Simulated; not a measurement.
Crystal: Mg2TeS.

```
Te S Mg
1.0
     2.15477    1.24406    7.08151
    -2.15477    1.24406    7.08151
     0.00000   -2.48811    7.08151
Te S Mg
1 1 2
Direct
  0.87690 0.87690 0.87690
  0.37388 0.37388 0.37388
  0.48995 0.48995 0.48995
  0.00928 0.00928 0.00928
```

The cell comes from a database or a generator and needn't be the stable form of this composition.

Base run:

| Quantity | Value |
| --- | --- |
| Program | unnamed code |
| Functional | PBEsol |
| Potentials or basis | built-in PAW |
| Cutoff | 420 eV (not typed: the program's choice for these potentials) |
| k mesh | 7 × 7 × 7 |
| Occupations | fermi-dirac, width 0.05 eV |
| Spin | no spin polarisation |

Its results: band gap on the k mesh 1.38 eV, direct; pressure -1.3 GPa; largest force 0.031 eV/Å.

Task: The run is repeated on the same cell with these changes: spin from no spin polarisation to spin-orbit coupling, no magnetisation; potential files from those of the base run to others of the same set. What comes out?

Result: Band gap on the k mesh 1.10 eV, direct; pressure -1.3 GPa; largest force 0.033 eV/Å.

Spin-orbit coupling splits the band edges, which narrows the gap.

Caveats: the PAW data sets come from PBE, with cores solved anew for the run's functional, which leaves a small shift of forces and pressure; spin-orbit coupling is left out, which moves the levels of the heavy elements (some runs).

Wall times with 4 atoms in the input: PBEsol band structure, 27 s; PBEsol band structure with spin-orbit coupling, 95 s. They ran on 2 threads of Arm Neoverse V1. Launch command: `dft run input.yaml --threads 2 --pin off --max-ram 5632MiB --backend cpu --events-out ev --progress --plain --runs-dir out`. This isn't a like-for-like benchmark. The hosts were shared with other jobs. The program was a development build.
